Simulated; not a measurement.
# Zn(CCH)2 (C4H2Zn): inputs that go wrong

3 inputs were typed for Zn(CCH)2 (C4H2Zn). Each is run as it stands; the log then has to tell whether the result can be used.

Program: an electronic-structure code, Gaussian basis. Level of theory: the settings change from run to run. These are calculated values, not measurements.

### 1 The molecule

The geometry comes from an earlier relaxation with r2SCAN-D4/def2-SVP; it is a stationary point, not always the lowest conformer.

7 atoms, charge 0, spin multiplicity 1.

Atoms are counted from 1 here; the program's logs count them from 0.

Bond lengths: Zn1–C2 1.860 Å, Zn1–C5 1.860 Å, C2–C3 1.224 Å, C3–H4 1.077 Å, C5–C6 1.224 Å, C6–H7 1.077 Å. Angles: C2–Zn1–C5 179.9°, Zn1–C2–C3 179.8°, C2–C3–H4 180.0°, Zn1–C5–C6 179.7°, C5–C6–H7 179.9°.

As a file:

```
Zn    0.0027    0.0063    0.0000
C     0.0031   -0.0042    1.8596
C     0.0011   -0.0149    3.0836
H     0.0000   -0.0237    4.1603
C     0.0004    0.0130   -1.8595
C    -0.0014    0.0121   -3.0836
H    -0.0058    0.0113   -4.1604
```

### 2 Input 1

File in.yaml:

```yaml
crystal:
  periodic: [false, false, false]
  atoms:
    - {symbol: Zn, position_ang: [0.002702, 0.006285, 0.000023]}
    - {symbol: C, position_ang: [0.003072, -0.004165, 1.859560]}
    - {symbol: C, position_ang: [0.001106, -0.014891, 3.083624]}
    - {symbol: H, position_ang: [-0.000018, -0.023676, 4.160330]}
    - {symbol: C, position_ang: [0.000441, 0.013036, -1.859530]}
    - {symbol: C, position_ang: [-0.001447, 0.012133, -3.083642]}
    - {symbol: H, position_ang: [-0.005836, 0.011288, -4.160376]}
basis:
  gaussian: {orbitals: "6-31G*", fitting: {mean_field: cc-pVTZ-jkfit}}
hamiltonian: {xc: {name: B3LYP5}}
accuracy: high
scf: {omitted_lower_state_checks: [starts]}
```

Launch:

```
$ dft run in.yaml --threads 4 --pin off --events-out ev --progress --plain --max-ram 3916MiB
```

The program printed:

```text
Functional definition: B3LYP5
  name "B3LYP5"
  cite "Stephens, Devlin, Chabalowski & Frisch, J. Phys. Chem. 98, 11623 (1994) doi:10.1021/j100096a001"
  cite "Becke, Phys. Rev. A 38, 3098 (1988) doi:10.1103/PhysRevA.38.3098"
  cite "Lee, Yang & Parr, Phys. Rev. B 37, 785 (1988) doi:10.1103/PhysRevB.37.785"
  cite "Vosko, Wilk & Nusair, Can. J. Phys. 58, 1200 (1980) doi:10.1139/p80-159"
  parameter a0 = 0.2
  parameter ax = 0.72
  parameter ac = 0.81
  exchange = (1 - a0 - ax)*slater_x + ax*b88_x + a0*exact_x
  correlation = (1 - ac)*vwn5_c + ac*lyp_c
these checks for a lower state are left out or cut short: starts
Error: <dir> the basis set cc-pVTZ-JKFIT has no functions for Zn
```

Wall time 0.1 s (4 threads of Arm Neoverse V2, shared host).

What is wrong: Refused before any calculation. The fitting set named has no entry for an element of this molecule. Cure: leave the fitting key out, or name a set that covers all elements and suits the basis.

### 3 Input 2

File in.yaml:

```yaml
crystal:
  periodic: [false, false, false]
  atoms:
    - {symbol: Zn, position_ang: [0.002702, 0.006285, 0.000023]}
    - {symbol: C, position_ang: [0.003072, -0.004165, 1.859560]}
    - {symbol: C, position_ang: [0.001106, -0.014891, 3.083624]}
    - {symbol: H, position_ang: [-0.000018, -0.023676, 4.160330]}
    - {symbol: C, position_ang: [0.000441, 0.013036, -1.859530]}
    - {symbol: C, position_ang: [-0.001447, 0.012133, -3.083642]}
    - {symbol: H, position_ang: [-0.005836, 0.011288, -4.160376]}
basis:
  gaussian: {orbitals: def2-TZVPPP}
hamiltonian: {xc: {name: revPBE0}, dispersion: d4}
scf: {lower_state_search: light}
```

Launched as before.

The program printed:

```text
Error: <dir> can't be read: No such file or directory (os error 2)
```

It took 0.05 s on 4 threads of Arm Neoverse V2, shared host.

**Diagnosis.** Nothing was computed: the input was turned down at the start. It says: «<dir> can't be read: No such file or directory (os error 2)» The basis set isn't in the library under that name. Fix: choose a basis that the program's library holds for every element.

### 4 Input 3

File in.yaml:

```yaml
crystal:
  periodic: [false, false, false]
  atoms:
    - {symbol: Zn, position_ang: [0.132973, -0.003119, -0.160615]}
    - {symbol: C, position_ang: [0.030375, 0.013440, 1.706871]}
    - {symbol: C, position_ang: [0.018274, -0.004215, 3.198974]}
    - {symbol: H, position_ang: [-0.059442, -0.060519, 4.127328]}
    - {symbol: C, position_ang: [-0.027428, 0.048094, -1.824670]}
    - {symbol: C, position_ang: [0.064403, 0.077649, -2.989183]}
    - {symbol: H, position_ang: [-0.087771, 0.152096, -4.128250]}
basis:
  gaussian: {orbitals: def2-TZVP}
hamiltonian: {xc: {name: HF}, dispersion: rvv10}
scf: {lower_state_search: light}
```

Launched as before.

The program printed:

```text
Error: inconsistent input (hamiltonian.dispersion, hamiltonian.xc): `dispersion: rvv10` has no transferable b for PBE exchange — Sabatini et al. (2013) fitted b=6.3 to rPW86, and the PBE refits of Peng & Perdew (2017) are task-dependent (b=6.6 S22 / b=10.0 layered). Use `xc: {exchange: rpw86, correlation: pbe}` for the original rVV10 or `xc: r2scan` for the r²SCAN+rVV10 pairing
```

It took 0.05 s on 4 threads of Arm Neoverse V2, shared host.

**Diagnosis.** Refused before any calculation. The dispersion term doesn't go with the functional. Its coordinates are also moved off the relaxed structure (shortest distance 0.93 Å, against 1.08 Å), and have to be restored too. To mend it, leave the dispersion key out, or pick one that has parameters for this functional.

### 5 How the tries ended

```
input                level    ended                                                               cause    time
    1        B3LYP5/6-31G*  refused  the fitting set named has no entry for an element of this molecule   0.1 s
    2  revPBE0/def2-TZVPPP  refused                  the basis set isn't in the library under that name  0.05 s
    3         HF/def2-TZVP  refused                  the dispersion term doesn't go with the functional  0.05 s
```

In words: 3 refused. A refusal costs next to no computing time.
